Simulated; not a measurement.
# InH3 (triplet): one geometry, many settings at a displaced geometry (v2)

What do other methods and options give for InH3 (triplet) at this geometry, and how long do they take?

Method: the settings change from run to run; program: unnamed code, Gaussian basis.

25 further runs of the same task are left out: 6 for a known fault of the program, 7 that didn't finish, 12 set aside as unsound or not needed.

## 1. What is computed

The geometry is a PBE0/def2-TZVP stationary point (not a proven minimum) with its atoms shifted at random (size 0.100 Å). No spin-orbit coupling is included. Elements past krypton take def2 core potentials.

4 atoms, charge 0, spin multiplicity 3.

Atoms are counted from 1 here; the program's logs count them from 0.

Bond lengths: In1–H2 1.757 Å, H3–H4 0.688 Å.

## 2. CCSD(T) on UHF/def2-SVPD

in.yaml reads:

```yaml
crystal:
  periodic: [false, false, false]
  atoms:
    - {symbol: In, position_ang: [0.002209, 0.017846, -0.038771]}
    - {symbol: H, position_ang: [-0.162665, -1.717130, -0.265351]}
    - {symbol: H, position_ang: [0.298500, -0.130278, 2.331846]}
    - {symbol: H, position_ang: [-0.387481, -0.185547, 2.350060]}
basis:
  gaussian: {orbitals: def2-SVPD, point_charges: [{charge: 0.50, position_ang: [4.378, 0.935, 0.103]}]}
magnetization: {spin_polarized: true, initial_magnetization: 2}
correlation: {method: ccsd_t, electrons: valence}
```

Run with:

```console
$ dft run in.yaml --threads 1 --pin off --events-out ev --progress --plain --max-ram 2393MiB
```

Standard output, cut to the lines that bear on the results:

```text
Functional definition: HF
  name "HF"
  cite "Fock, Z. Phys. 61, 126 (1930) doi:10.1007/BF01340294"
  parent pbe
[...]
663 factors; integrals over basis functions are off by at most 8.5e-4 eV
[...]
mean field -5193.32130207 eV, -190.8510376914 hartree, gradient 3.4e-6 eV, S^2 2.016912; 4 other end points of the search recorded, 0 dependent functions left out
determinant -5193.32130207 eV, -190.8510376914 hartree, with singles and doubles -5196.44997229 eV, -190.9660142012 hartree
determinant -5191.98237988 eV, -190.8018332086 hartree, with singles and doubles -5195.16474846 eV, -190.9187830968 hartree
determinant -5190.15090251 eV, -190.7345276566 hartree, with singles and doubles -5193.25508023 eV, -190.8486040838 hartree
4 core orbitals not correlated: weight in the atoms' cores, before any rotation towards them, 1.000 or more for the frozen orbitals, at most 0.000 for the correlated occupied ones
reference -5193.32130207 eV, -190.8510376914 hartree; 9, 7 occupied and 43, 45 virtual orbitals, 663 factors
second order -2.47926797 eV of doubles, -0.00000000 eV of singles
cycle   1  -3.10113381 eV  change   -1.6e-1 eV  update   1.8e-2
[...]
cycle   9  -3.11098857 eV  change   -7.5e-7 eV  update   9.6e-6
perturbative correction -0.07612122 eV, -0.0027974034 hartree
Total energy: -5196.50841186 eV, -190.9681618161 hartree
```

Run time: 10 s. Hardware: 1 thread of Intel Xeon at 2.50GHz, shared host.

From the report: ⟨S²⟩ of the determinant 2.017 (pure triplet: 2.00); correlation -3.1871 eV; T1 0.014; largest double amplitude 0.04.

## 3. CCSD(T) on ROHF/def2-SVPD

in.yaml reads:

```yaml
crystal:
  periodic: [false, false, false]
  atoms:
    - {symbol: In, position_ang: [0.002209, 0.017846, -0.038771]}
    - {symbol: H, position_ang: [-0.162665, -1.717130, -0.265351]}
    - {symbol: H, position_ang: [0.298500, -0.130278, 2.331846]}
    - {symbol: H, position_ang: [-0.387481, -0.185547, 2.350060]}
basis:
  gaussian: {orbitals: def2-SVPD, fitting: {mean_field: def2-universal-jkfit}}
magnetization: {spin_polarized: false, initial_magnetization: 2}
correlation: {method: ccsd_t, electrons: outside_noble_gas}
```

Launched as before.

Standard output, cut to the lines that bear on the results:

```text
Functional definition: HF
  name "HF"
  cite "Fock, Z. Phys. 61, 126 (1930) doi:10.1007/BF01340294"
  parent pbe
[...]
272 factors; integrals over basis functions are off by at most 4.1e-1 eV
[...]
mean field -5193.06141893 eV, -190.8414871621 hartree, gradient 1.0e-6 eV, S^2 2.000000; 4 other end points of the search recorded, 0 dependent functions left out
determinant -5193.06141893 eV, -190.8414871621 hartree, with singles and doubles -5195.41239624 eV, -190.9278839848 hartree
determinant -5191.96090112 eV, -190.8010438788 hartree, with singles and doubles -5194.34748204 eV, -190.8887491099 hartree
determinant -5189.87730311 eV, -190.7244730641 hartree, with singles and doubles -5192.34206673 eV, -190.8150514565 hartree
9 core orbitals not correlated: weight in the atoms' cores, before any rotation towards them, 0.997 or more for the frozen orbitals, at most 0.002 for the correlated occupied ones
reference -5193.06141893 eV, -190.8414871621 hartree; 4, 2 occupied and 43, 45 virtual orbitals, 272 factors
second order -1.71358487 eV of doubles, -0.02436915 eV of singles
cycle   1  -2.32296786 eV  change   -1.3e-1 eV  update   2.0e-2
[...]
cycle  12  -2.33600046 eV  change    6.6e-7 eV  update   4.0e-6
perturbative correction -0.03658629 eV, -0.0013445215 hartree
Total energy: -5195.43400568 eV, -190.9286781171 hartree
```

Wall time 3.5 s (1 thread of Intel Xeon at 2.50GHz, shared host).

From the report: correlation -2.3726 eV; T1 0.031; largest double amplitude 0.05.

## 4. MRCISD+Q(relaxed)(2,7)/def2-SVP

in.yaml: that of step 3 with these lines changed.

```diff
@@ -8,4 +8,5 @@
 basis:
-  gaussian: {orbitals: def2-SVPD, fitting: {mean_field: def2-universal-jkfit}}
+  gaussian: {orbitals: def2-SVP}
 magnetization: {spin_polarized: false, initial_magnetization: 2}
-correlation: {method: ccsd_t, electrons: outside_noble_gas}
+hamiltonian: {pseudopotentials: {relativity: none}}
+correlation: {method: fic_mrcisd_q_relaxed, electrons: outside_noble_gas, active_space: {window: {electrons: 2, orbitals: 7}, states: [{multiplicity: 3, weights: [1, 1, 1, 0.5]}], root: 3}}
```

Same command.

Standard output, cut to the lines that bear on the results:

```text
Functional definition: HF
  name "HF"
  cite "Fock, Z. Phys. 61, 126 (1930) doi:10.1007/BF01340294"
  parent pbe
[...]
868 factors; integrals over basis functions are off by at most 2.3e-7 eV
[...]
mean field -5193.04232714 eV, -190.8407855519 hartree, gradient 3.0e-6 eV, S^2 2.000000; 2 other end points of the search recorded, 0 dependent functions left out
reference -5193.04232714 eV, -190.8407855519 hartree; 13, 11 occupied and 28, 30 virtual orbitals, 868 factors
state -5193.04688621 eV, -190.8409530947 hartree
state -5191.88467930 eV, -190.7982427785 hartree
state -5189.00871408 eV, -190.6925530060 hartree
state -5188.26769367 eV, -190.6653210080 hartree
contracted CI cycle   1: correlation 0.00000000 eV, 0.0000000000 hartree, residual 1.10e1 eV
contracted CI cycle   2: correlation -2.08127151 eV, -0.0764853173 hartree, residual 1.85e0 eV
[...]
contracted CI cycle  17: correlation -2.65628434 eV, -0.0976166489 hartree, residual 2.46e-2 eV
contracted CI cycle  18: correlation -2.65628961 eV, -0.0976168428 hartree, residual 3.66e-3 eV
contracted CI cycle  19: correlation -2.65629018 eV, -0.0976168637 hartree, residual 2.23e-3 eV
contracted CI cycle  20: correlation -2.65628989 eV, -0.0976168531 hartree, residual 5.02e-3 eV
contracted CI cycle  21: correlation -2.65628931 eV, -0.0976168317 hartree, residual 9.05e-3 eV
contracted CI cycle  22: correlation -2.65629031 eV, -0.0976168684 hartree, residual 1.47e-3 eV
contracted CI cycle  23: correlation -2.65629040 eV, -0.0976168715 hartree, residual 7.88e-4 eV
contracted CI cycle  24: correlation -2.65629040 eV, -0.0976168715 hartree, residual 7.91e-4 eV
contracted CI cycle  25: correlation -2.65629042 eV, -0.0976168724 hartree, residual 3.78e-4 eV
state -5188.26769367 eV, -190.6653210080 hartree; corrected -5191.28013619 eV, -190.7760262289 hartree
Total energy: -5191.28013619 eV, -190.7760262289 hartree
```

It took 22 s on 1 thread of Intel Xeon at 2.50GHz, shared host.

From the report: 49 determinants; active occupations (of the averaged states) 0.85, 0.43, 0.43, 0.29, 0.00, 0.00, 0.00.

## 5. NEVPT4(SD)(6,5)/def2-SVP

in.yaml reads:

```yaml
crystal:
  periodic: [false, false, false]
  atoms:
    - {symbol: In, position_ang: [0.002209, 0.017846, -0.038771]}
    - {symbol: H, position_ang: [-0.162665, -1.717130, -0.265351]}
    - {symbol: H, position_ang: [0.298500, -0.130278, 2.331846]}
    - {symbol: H, position_ang: [-0.387481, -0.185547, 2.350060]}
basis:
  gaussian: {orbitals: def2-SVP}
magnetization: {spin_polarized: false, initial_magnetization: 2}
correlation: {method: fic_nevpt4_sd, electrons: outside_noble_gas, active_space: {window: {electrons: 6, orbitals: 5}, states: [{multiplicity: 3, weights: [0.5, 1]}, {multiplicity: 5, weights: [1]}], root: 0}}
```

Same command.

Standard output, cut to the lines that bear on the results:

```text
Functional definition: HF
  name "HF"
  cite "Fock, Z. Phys. 61, 126 (1930) doi:10.1007/BF01340294"
  parent pbe
[...]
868 factors; integrals over basis functions are off by at most 2.3e-7 eV
[...]
mean field -5193.04232714 eV, -190.8407855519 hartree, gradient 3.0e-6 eV, S^2 2.000000; 2 other end points of the search recorded, 0 dependent functions left out
reference -5193.04232714 eV, -190.8407855519 hartree; 13, 11 occupied and 28, 30 virtual orbitals, 868 factors
state -5192.84989565 eV, -190.8337138252 hartree
state -5191.74589076 eV, -190.7931423935 hartree
state -5192.84989565 eV, -190.8337138252 hartree; corrected -5195.24288694 eV, -190.9216546329 hartree
state -5191.74589076 eV, -190.7931423935 hartree; corrected -5194.12627706 eV, -190.8806199765 hartree
state -5187.46382521 eV, -190.6357793871 hartree
state -5187.46382521 eV, -190.6357793871 hartree; corrected -5189.10686570 eV, -190.6961600117 hartree
Total energy: -5195.24288694 eV, -190.9216546329 hartree
```

Wall time 3 s (1 thread of Intel Xeon at 2.50GHz, shared host).

From the report: 100 determinants; active occupations (of the averaged states) 2.00, 1.59, 1.00, 0.80, 0.61.

## 6. MP2 on ROHF/def2-SVP

in.yaml reads:

```yaml
crystal:
  periodic: [false, false, false]
  atoms:
    - {symbol: In, position_ang: [0.002209, 0.017846, -0.038771]}
    - {symbol: H, position_ang: [-0.162665, -1.717130, -0.265351]}
    - {symbol: H, position_ang: [0.298500, -0.130278, 2.331846]}
    - {symbol: H, position_ang: [-0.387481, -0.185547, 2.350060]}
basis:
  gaussian: {orbitals: def2-SVP, point_charges: [{charge: 1.00, position_ang: [3.070, -0.720, -0.179]}]}
magnetization: {spin_polarized: false, initial_magnetization: 2}
correlation: {method: mp2, electrons: outside_noble_gas}
output: {forces: true}
```

The command is unchanged.

Standard output, cut to the lines that bear on the results:

```text
Functional definition: HF
  name "HF"
  cite "Fock, Z. Phys. 61, 126 (1930) doi:10.1007/BF01340294"
  parent pbe
[...]
492 factors; integrals over basis functions are off by at most 1.2e-3 eV
[...]
mean field -5194.08544783 eV, -190.8791195301 hartree, gradient 2.8e-6 eV, S^2 2.000000; 0 other end points of the search recorded, 0 dependent functions left out
[...]
9 core orbitals not correlated: weight in the atoms' cores, before any rotation towards them, 0.997 or more for the frozen orbitals, at most 0.002 for the correlated occupied ones
reference -5194.08544783 eV, -190.8791195301 hartree; 4, 2 occupied and 28, 30 virtual orbitals, 492 factors
second order -1.63810963 eV of doubles, -0.03403657 eV of singles
[...]
Total energy: -5195.75759403 eV, -190.9405697697 hartree
Atom 0 at     0.002209     0.017846    -0.038771 Å, force     0.716027    -0.040029    -0.344306 eV/Å
Atom 1 at    -0.162665    -1.717130    -0.265351 Å, force     0.138272    -0.046279     0.028823 eV/Å
Atom 2 at     0.298500    -0.130278     2.331846 Å, force     3.245093     0.184595     0.053084 eV/Å
Atom 3 at    -0.387481    -0.185547     2.350060 Å, force    -3.227691    -0.236674     0.214777 eV/Å
Dipole moment:    -0.650707     0.214642     0.267562 e Å
```

Run time: 2.2 s. Hardware: 1 thread of Intel Xeon at 2.50GHz, shared host.

## 7. CCSDT(Q) on ROHF/def2-mTZVP

in.yaml: that of step 6 with these lines changed.

```diff
@@ -8,5 +8,6 @@
 basis:
-  gaussian: {orbitals: def2-SVP, point_charges: [{charge: 1.00, position_ang: [3.070, -0.720, -0.179]}]}
+  gaussian: {orbitals: def2-mTZVP}
 magnetization: {spin_polarized: false, initial_magnetization: 2}
-correlation: {method: mp2, electrons: outside_noble_gas}
+correlation: {method: ccsdt_q, electrons: outside_noble_gas}
+scf: {omitted_lower_state_checks: [cluster_reference]}
 output: {forces: true}
```

Same command.

Standard output, cut to the lines that bear on the results:

```text
Functional definition: HF
  name "HF"
  cite "Fock, Z. Phys. 61, 126 (1930) doi:10.1007/BF01340294"
  parent pbe
[...]
938 factors; integrals over basis functions are off by at most 2.4e-7 eV
[...]
mean field -5193.08638822 eV, -190.8424047668 hartree, gradient 1.3e-6 eV, S^2 2.000000; 2 other end points of the search recorded, 0 dependent functions left out
9 core orbitals not correlated: weight in the atoms' cores, before any rotation towards them, 0.997 or more for the frozen orbitals, at most 0.002 for the correlated occupied ones
reference -5193.08638822 eV, -190.8424047668 hartree; 4, 2 occupied and 32, 34 virtual orbitals, 938 factors
second order -1.28493127 eV of doubles, -0.02461627 eV of singles
cycle   1  -1.64860576 eV  change   -3.4e-1 eV  update   6.1e-2
[...]
cycle  17  -1.91621526 eV  change   -3.2e-7 eV  update   2.8e-7
perturbative correction -0.00035747 eV, -0.0000131367 hartree
[...]
Total energy: -5195.00296095 eV, -190.9128375153 hartree
Atom 0 at     0.002209     0.017846    -0.038771 Å, force     0.022327     0.397859    -0.350796 eV/Å
Atom 1 at    -0.162665    -1.717130    -0.265351 Å, force    -0.022314    -0.362966    -0.038550 eV/Å
Atom 2 at     0.298500    -0.130278     2.331846 Å, force     2.775429     0.172995     0.145544 eV/Å
Atom 3 at    -0.387481    -0.185547     2.350060 Å, force    -2.775442    -0.207888     0.243802 eV/Å
Dipole moment:     0.007515     0.081954     0.122344 e Å
Checks for a lower state left out: cluster_reference
```

Run time: 85 s. Hardware: 1 thread of Intel Xeon at 2.50GHz, shared host; peak memory 0.66 GiB.

From the report: correlation -1.9166 eV; T1 0.037; largest double amplitude 0.07.

## 8. The runs in one table

```
                                                         level         correlated  functions  energy (eV)   time
              CCSD(T) on UHF/def2-SVPD (beside a point charge)            valence         56   -5196.5084   10 s
                                     CCSD(T) on ROHF/def2-SVPD  outside noble gas         56   -5195.4340  3.5 s
MRCISD+Q(relaxed)(2,7)/def2-SVP (excited root 3 of an average)  outside noble gas         41   -5191.2801   22 s
          NEVPT4(SD)(6,5)/def2-SVP (lowest root of an average)  outside noble gas         41   -5195.2429    3 s
                  MP2 on ROHF/def2-SVP (beside a point charge)  outside noble gas         41   -5195.7576  2.2 s
                                   CCSDT(Q) on ROHF/def2-mTZVP  outside noble gas         45   -5195.0030   85 s
```

## 9. Summary of results

```
quantity                                                value
    runs                                                    6
quickest  MP2 on ROHF/def2-SVP (beside a point charge), 2.2 s
 slowest                    CCSDT(Q) on ROHF/def2-mTZVP, 85 s
```

Total energies in different bases, with other cores or another treatment of relativity can't be set against each other. CCSDT(Q) on ROHF/def2-mTZVP took 39 times as long as MP2 on ROHF/def2-SVP (beside a point charge); the jobs differ in more than the method.
